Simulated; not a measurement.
**AsH+ (doublet): one geometry, many settings at distance As1–H2 = 1.535 Å**

Aim: run AsH+ (doublet) at one geometry under a spread of methods and options, and see what each costs and gives.

Program: an electronic-structure code, Gaussian basis. Level of theory: the settings change from run to run. These are calculated values, not measurements.

16 further runs of the same task are left out: 13 that didn't finish, 3 set aside as unsound or not needed.

## 1. What is computed

The geometry derives from a PBE0/def2-TZVP stationary point (not a proven minimum). One bond is set to the value named and the two fragments are kept rigid. No spin-orbit coupling is included. The filled d shell of As may be among the frozen orbitals whatever the setting's name suggests; the logs give the count.

2 atoms, charge 1, spin multiplicity 2.

Atoms are counted from 1 here; the program's logs count them from 0.

Bond lengths: As1–H2 1.535 Å.

Geometry (Å):

```xyz
2
AsH
As    0.0000    0.0000    0.0000
H     0.0000    0.0000    1.5348
```

## 2. CCSDT on ROHF/6-31G

in.yaml

```yaml
crystal:
  periodic: [false, false, false]
  atoms:
    - {symbol: As, position_ang: [0.000000, 0.000000, 0.000000]}
    - {symbol: H, position_ang: [0.000000, 0.000000, 1.534800]}
basis:
  gaussian: {orbitals: 6-31G}
total_charge: 1
magnetization: {spin_polarized: false, initial_magnetization: 1}
correlation: {method: ccsdt, electrons: outside_noble_gas}
```

Launch:

```bash
$ dft run in.yaml --threads 1 --pin off --events-out ev --progress --plain --max-ram 2393MiB
```

What it wrote:

```text
Functional definition: HF
  name "HF"
  cite "Fock, Z. Phys. 61, 126 (1930) doi:10.1007/BF01340294"
  parent pbe
  exchange = exact_x
  correlation = 0
457 factors; integrals over basis functions are off by at most 3.4e-8 eV
mean field evaluation 1: about -60792.0338 eV, gradient 6.7e0 eV
mean field evaluation 2: about -60792.0355 eV, gradient 6.7e0 eV
mean field evaluation 4: about -60792.1680 eV, gradient 5.9e-1 eV
mean field evaluation 8: about -60792.1684 eV, gradient 9.6e-5 eV
mean field evaluation 16: about -60791.8776 eV, gradient 5.0e0 eV
mean field evaluation 32: about -60792.1684 eV, gradient 2.0e-4 eV
mean field -60792.16836460 eV, -2234.0709809874 hartree, gradient 1.3e-6 eV, S^2 0.750000; 2 other end points of the search recorded, 0 dependent functions left out
14 core orbitals not correlated: weight in the atoms' cores, before any rotation towards them, 0.999 or more for the frozen orbitals, at most 0.000 for the correlated occupied ones
reference -60792.16836460 eV, -2234.0709809874 hartree; 3, 2 occupied and 14, 15 virtual orbitals, 457 factors
second order -0.89687565 eV of doubles, -0.01657711 eV of singles
cycle   1  -1.16277493 eV  change   -2.5e-1 eV  update   4.8e-2
cycle   2  -1.31898484 eV  change   -1.6e-1 eV  update   2.1e-2
cycle   3  -1.32104926 eV  change   -2.1e-3 eV  update   3.8e-3
cycle   4  -1.32232460 eV  change   -1.3e-3 eV  update   1.4e-3
cycle   5  -1.32208200 eV  change    2.4e-4 eV  update   6.0e-4
cycle   6  -1.32213844 eV  change   -5.6e-5 eV  update   2.1e-4
cycle   7  -1.32223667 eV  change   -9.8e-5 eV  update   7.2e-5
cycle   8  -1.32219580 eV  change    4.1e-5 eV  update   2.4e-5
cycle   9  -1.32221165 eV  change   -1.6e-5 eV  update   8.1e-6
cycle  10  -1.32221156 eV  change    9.0e-8 eV  update   2.7e-6
cycle  11  -1.32221215 eV  change   -5.9e-7 eV  update   1.0e-6
cycle  12  -1.32221192 eV  change    2.3e-7 eV  update   3.0e-7
Total energy: -60793.49057652 eV, -2234.1195713792 hartree
```

It took 0.84 s on 1 thread of Arm Neoverse V2, shared host.

From the report: correlation -1.3222 eV; T1 0.012; largest double amplitude 0.10.

## 3. CISD/cc-pVTZ

in.yaml

```yaml
crystal:
  periodic: [false, false, false]
  atoms:
    - {symbol: As, position_ang: [0.000000, 0.000000, 0.000000]}
    - {symbol: H, position_ang: [0.000000, 0.000000, 1.534800]}
basis:
  gaussian: {orbitals: cc-pVTZ}
total_charge: 1
magnetization: {spin_polarized: false, initial_magnetization: 1}
correlation: {active_space: {ras: {orbitals: [2, 1, 40], electrons: 5, max_holes: 2, max_particles: 2}, fixed_orbitals: true}}
scf: {lower_state_search: off}
output: {forces: true}
```

The command is unchanged.

What it wrote:

```text
Functional definition: HF
  name "HF"
  cite "Fock, Z. Phys. 61, 126 (1930) doi:10.1007/BF01340294"
  parent pbe
  exchange = exact_x
  correlation = 0
these checks for a lower state are left out or cut short: starts, cluster_reference, orbital_swaps, neighbouring_geometries, increment
359 factors; integrals over basis functions are off by at most 7.4e-4 eV
mean field evaluation 1: about -60802.6146 eV, gradient 7.8e0 eV
mean field evaluation 2: about -60802.6156 eV, gradient 7.8e0 eV
mean field evaluation 4: about -60802.8432 eV, gradient 6.1e-1 eV
mean field evaluation 8: about -60802.8449 eV, gradient 1.6e-4 eV
mean field -60802.84486530 eV, -2234.4633351511 hartree, gradient 2.7e-6 eV, S^2 0.750000; 0 other end points of the search recorded, 0 dependent functions left out
reference -60802.84486530 eV, -2234.4633351511 hartree; 17, 16 occupied and 40, 41 virtual orbitals, 359 factors
state -60805.69551181 eV, -2234.5680944784 hartree
the calculation of the forces begins
Total energy: -60805.69551181 eV, -2234.5680944784 hartree
Atom 0 at     0.000000     0.000000     0.000000 Å, force     0.000000     0.000000     0.081037 eV/Å
Atom 1 at     0.000000     0.000000     1.534800 Å, force    -0.000000    -0.000000    -0.081037 eV/Å
Dipole moment:    -0.000000     0.000000     0.145128 e Å
Checks for a lower state left out: starts, cluster_reference, orbital_swaps, neighbouring_geometries, increment
```

It took 1.6 s on 1 thread of Arm Neoverse V2, shared host.

From the report: 8,931 determinants.

## 4. NEVPT4(SD)(13,7)/STO-3G

in.yaml

```yaml
crystal:
  periodic: [false, false, false]
  atoms:
    - {symbol: As, position_ang: [0.000000, 0.000000, 0.000000]}
    - {symbol: H, position_ang: [0.000000, 0.000000, 1.534800]}
basis:
  gaussian: {orbitals: STO-3G, point_charges: [{charge: 0.50, position_ang: [4.982, -0.067, -0.852]}]}
total_charge: 1
magnetization: {spin_polarized: false, initial_magnetization: 1}
correlation: {method: fic_nevpt4_sd, electrons: all, active_space: {window: {electrons: 13, orbitals: 7}, states: [{multiplicity: 2, weights: [1, 1, 1]}], root: 1}}
```

Launched as before.

What it wrote:

```text
Functional definition: HF
  name "HF"
  cite "Fock, Z. Phys. 61, 126 (1930) doi:10.1007/BF01340294"
  parent pbe
  exchange = exact_x
  correlation = 0
204 factors; integrals over basis functions are off by at most 4.0e-8 eV
mean field evaluation 1: about -60124.0444 eV, gradient 2.2e0 eV
mean field evaluation 2: about -60124.0440 eV, gradient 2.2e0 eV
mean field evaluation 4: about -60124.0678 eV, gradient 5.5e-2 eV
mean field evaluation 8: about -60124.0678 eV, gradient 7.7e-7 eV
mean field evaluation 16: about -60124.0678 eV, gradient 1.1e-2 eV
mean field evaluation 32: about -60124.0220 eV, gradient 3.1e-2 eV
mean field -60124.06779852 eV, -2209.5187380387 hartree, gradient 7.7e-7 eV, S^2 0.750000; 5 other end points of the search recorded, 0 dependent functions left out
reference -60124.06779852 eV, -2209.5187380387 hartree; 17, 16 occupied and 2, 3 virtual orbitals, 204 factors
state -60123.99576775 eV, -2209.5160909567 hartree
state -60119.76702221 eV, -2209.3606874246 hartree
state -60111.54853993 eV, -2209.0586637714 hartree
state -60123.99576775 eV, -2209.5160909567 hartree; corrected -60124.90140853 eV, -2209.5493726414 hartree
state -60119.76702221 eV, -2209.3606874246 hartree; corrected -60120.59685585 eV, -2209.3911832483 hartree
state -60111.54853993 eV, -2209.0586637714 hartree; corrected -60113.78027757 eV, -2209.1406786170 hartree
WARN: 4 active orbitals are nearly empty or full. The corrections depend on them more than the energy does, and are more stable in an active space without them
Total energy: -60120.59685585 eV, -2209.3911832483 hartree
```

It took 0.81 s on 1 thread of Arm Neoverse V2, shared host.

From the report: 7 determinants; active occupations (of the averaged states) 2.00, 2.00, 2.00, 2.00, 1.67, 1.67, 1.67. The report marks this result as in doubt.

## 5. CASCI(3,4)/def2-mTZVP

in.yaml

```yaml
crystal:
  periodic: [false, false, false]
  atoms:
    - {symbol: As, position_ang: [0.000000, 0.000000, 0.000000]}
    - {symbol: H, position_ang: [0.000000, 0.000000, 1.534800]}
basis:
  gaussian: {orbitals: def2-mTZVP}
total_charge: 1
magnetization: {spin_polarized: false, initial_magnetization: 1}
correlation: {active_space: {window: {electrons: 3, orbitals: 4}, fixed_orbitals: true, states: [{multiplicity: 2, weights: [1, 1]}, {multiplicity: 4, weights: [1]}]}}
scf: {lower_state_search: light}
```

The command is unchanged.

What it wrote:

```text
Functional definition: HF
  name "HF"
  cite "Fock, Z. Phys. 61, 126 (1930) doi:10.1007/BF01340294"
  parent pbe
  exchange = exact_x
  correlation = 0
532 factors; integrals over basis functions are off by at most 1.3e-7 eV
mean field evaluation 1: about -60801.3440 eV, gradient 8.0e0 eV
mean field evaluation 2: about -60801.3438 eV, gradient 8.0e0 eV
mean field evaluation 4: about -60801.5298 eV, gradient 8.2e-1 eV
mean field evaluation 8: about -60801.5310 eV, gradient 9.9e-7 eV
mean field evaluation 16: about -60801.5310 eV, gradient 1.4e-6 eV
mean field -60801.53100318 eV, -2234.4150516088 hartree, gradient 1.4e-6 eV, S^2 0.750000; 2 other end points of the search recorded, 0 dependent functions left out
reference -60801.53100318 eV, -2234.4150516088 hartree; 17, 16 occupied and 22, 23 virtual orbitals, 532 factors
state -60801.71011318 eV, -2234.4216337799 hartree
state -60801.45370735 eV, -2234.4122110395 hartree
state -60799.81001615 eV, -2234.3518065020 hartree
Total energy: -60800.99127889 eV, -2234.3952171072 hartree
```

It took 0.33 s on 1 thread of Arm Neoverse V2, shared host.

From the report: 6 determinants; active occupations (of the averaged states) 1.65, 0.67, 0.67, 0.01.

## 6. BCCD(T) on ROHF/def2-SVPD

in.yaml

```yaml
crystal:
  periodic: [false, false, false]
  atoms:
    - {symbol: As, position_ang: [0.000000, 0.000000, 0.000000]}
    - {symbol: H, position_ang: [0.000000, 0.000000, 1.534800]}
basis:
  gaussian: {orbitals: def2-SVPD}
total_charge: 1
magnetization: {spin_polarized: false, initial_magnetization: 1}
correlation: {method: bccd_t, electrons: outside_noble_gas, diis_vectors: 4}
```

Launched as before.

What it wrote:

```text
Functional definition: HF
  name "HF"
  cite "Fock, Z. Phys. 61, 126 (1930) doi:10.1007/BF01340294"
  parent pbe
  exchange = exact_x
  correlation = 0
438 factors; integrals over basis functions are off by at most 1.1e-3 eV
mean field evaluation 1: about -60793.9217 eV, gradient 7.7e0 eV
mean field evaluation 2: about -60793.9231 eV, gradient 7.7e0 eV
mean field evaluation 4: about -60794.1128 eV, gradient 7.0e-1 eV
mean field evaluation 8: about -60794.1143 eV, gradient 1.6e-4 eV
mean field evaluation 16: about -60793.8848 eV, gradient 4.9e0 eV
mean field evaluation 32: about -60794.1129 eV, gradient 6.6e-1 eV
mean field -60794.11428766 eV, -2234.1424923407 hartree, gradient 2.0e-6 eV, S^2 0.750000; 3 other end points of the search recorded, 0 dependent functions left out
mean field evaluation 64: about -60794.2290 eV, gradient 5.5e-2 eV
14 core orbitals not correlated: weight in the atoms' cores, before any rotation towards them, 1.000 or more for the frozen orbitals, at most 0.000 for the correlated occupied ones
reference -60794.11428766 eV, -2234.1424923407 hartree; 3, 2 occupied and 29, 30 virtual orbitals, 438 factors
second order -1.86991890 eV of doubles, -0.06812861 eV of singles
cycle   1  -2.36603999 eV  change   -4.3e-1 eV  update   5.4e-2
cycle   2  -2.53623096 eV  change   -1.7e-1 eV  update   2.2e-2
cycle   3  -2.54641973 eV  change   -1.0e-2 eV  update   5.9e-3
cycle   4  -2.54785435 eV  change   -1.4e-3 eV  update   1.5e-3
cycle   5  -2.54766163 eV  change    1.9e-4 eV  update   6.1e-4
cycle   6  -2.54760060 eV  change    6.1e-5 eV  update   2.1e-4
cycle   7  -2.54761079 eV  change   -1.0e-5 eV  update   7.6e-5
cycle   8  -2.54761627 eV  change   -5.5e-6 eV  update   2.1e-5
cycle   9  -2.54760836 eV  change    7.9e-6 eV  update   1.0e-5
cycle  10  -2.54760272 eV  change    5.6e-6 eV  update   4.1e-6
cycle  11  -2.54760171 eV  change    1.0e-6 eV  update   1.4e-6
perturbative correction -0.04791427 eV, -0.0017608168 hartree
Total energy: -60796.70980364 eV, -2234.2378757936 hartree
```

It took 0.99 s on 1 thread of Arm Neoverse V2, shared host.

From the report: correlation -2.5955 eV; largest double amplitude 0.07.

## 7. BCCD(T) on ROHF/def2-SVP

in.yaml

```yaml
crystal:
  periodic: [false, false, false]
  atoms:
    - {symbol: As, position_ang: [0.000000, 0.000000, 0.000000]}
    - {symbol: H, position_ang: [0.000000, 0.000000, 1.534800]}
basis:
  gaussian: {orbitals: def2-SVP}
total_charge: 1
magnetization: {spin_polarized: false, initial_magnetization: 1}
correlation: {method: bccd_t, electrons: all}
scf: {omitted_lower_state_checks: [cluster_reference]}
output: {forces: true}
```

The command is unchanged.

What it wrote:

```text
Functional definition: HF
  name "HF"
  cite "Fock, Z. Phys. 61, 126 (1930) doi:10.1007/BF01340294"
  parent pbe
  exchange = exact_x
  correlation = 0
these checks for a lower state are left out or cut short: cluster_reference
369 factors; integrals over basis functions are off by at most 1.2e-3 eV
mean field evaluation 1: about -60793.9097 eV, gradient 7.6e0 eV
mean field evaluation 2: about -60793.9124 eV, gradient 7.6e0 eV
mean field evaluation 4: about -60794.0830 eV, gradient 6.9e-1 eV
mean field evaluation 8: about -60794.0849 eV, gradient 1.5e-4 eV
mean field evaluation 16: about -60794.0849 eV, gradient 1.6e-4 eV
mean field -60794.08487104 eV, -2234.1414113000 hartree, gradient 1.3e-6 eV, S^2 0.750000; 3 other end points of the search recorded, 0 dependent functions left out
reference -60794.08487104 eV, -2234.1414113000 hartree; 17, 16 occupied and 20, 21 virtual orbitals, 369 factors
second order -6.12725196 eV of doubles, -0.06991679 eV of singles
cycle   1  -6.08249414 eV  change    1.2e-1 eV  update   6.1e-2
cycle   2  -6.35669377 eV  change   -2.7e-1 eV  update   2.4e-2
cycle   3  -6.38474442 eV  change   -2.8e-2 eV  update   1.1e-2
cycle   4  -6.38202804 eV  change    2.7e-3 eV  update   3.0e-3
cycle   5  -6.38533365 eV  change   -3.3e-3 eV  update   9.0e-4
cycle   6  -6.38453969 eV  change    7.9e-4 eV  update   3.6e-4
cycle   7  -6.38456306 eV  change   -2.3e-5 eV  update   9.9e-5
cycle   8  -6.38461681 eV  change   -5.4e-5 eV  update   2.7e-5
cycle   9  -6.38460825 eV  change    8.6e-6 eV  update   1.1e-5
cycle  10  -6.38461186 eV  change   -3.6e-6 eV  update   4.8e-6
cycle  11  -6.38461102 eV  change    8.4e-7 eV  update   1.8e-6
perturbative correction -0.18136955 eV, -0.0066652080 hartree
the calculation of the forces begins
Total energy: -60800.65085161 eV, -2234.3827066354 hartree
Atom 0 at     0.000000     0.000000     0.000000 Å, force    -0.000000    -0.000000     0.163411 eV/Å
Atom 1 at     0.000000     0.000000     1.534800 Å, force    -0.000000     0.000000    -0.163411 eV/Å
Dipole moment:     0.000000     0.000000     0.156018 e Å
Checks for a lower state left out: cluster_reference
```

Wall time 9.5 s (1 thread of Arm Neoverse V2, shared host).

From the report: correlation -6.5660 eV; largest double amplitude 0.09.

## 8. All runs side by side

Where basis and cores are those of an earlier FCI/cc-pVTZ run (-60805.8543 eV), and the state is the same kind, the miss against it is given. † marks a result that the program doubts.

| level | correlated | functions | energy (eV) | from FCI (meV) | time |
| --- | --- | --- | --- | --- | --- |
| CCSDT on ROHF/6-31G | outside noble gas | 31 | -60793.4906 |  | 0.84 s |
| CISD/cc-pVTZ | outside noble gas | 57 | -60805.6955 | 158.8 | 1.6 s |
| NEVPT4(SD)(13,7)/STO-3G (excited root 1 of an average, beside a point charge) † | all | 19 | -60120.5969 |  | 0.81 s |
| CASCI(3,4)/def2-mTZVP (mean of several states) |  | 39 | -60800.9913 |  | 0.33 s |
| BCCD(T) on ROHF/def2-SVPD | outside noble gas | 46 | -60796.7098 |  | 0.99 s |
| BCCD(T) on ROHF/def2-SVP | all | 37 | -60800.6509 |  | 9.5 s |

## 9. Summary of results

| quantity | value |
| --- | --- |
| runs | 6 |
| quickest | CASCI(3,4)/def2-mTZVP (mean of several states), 0.33 s |
| slowest | BCCD(T) on ROHF/def2-SVP, 9.5 s |

What this shows: Total energies in different bases, with other cores or another treatment of relativity can't be set against each other. BCCD(T) on ROHF/def2-SVP took 29 times as long as CASCI(3,4)/def2-mTZVP (mean of several states); the jobs differ in more than the method.
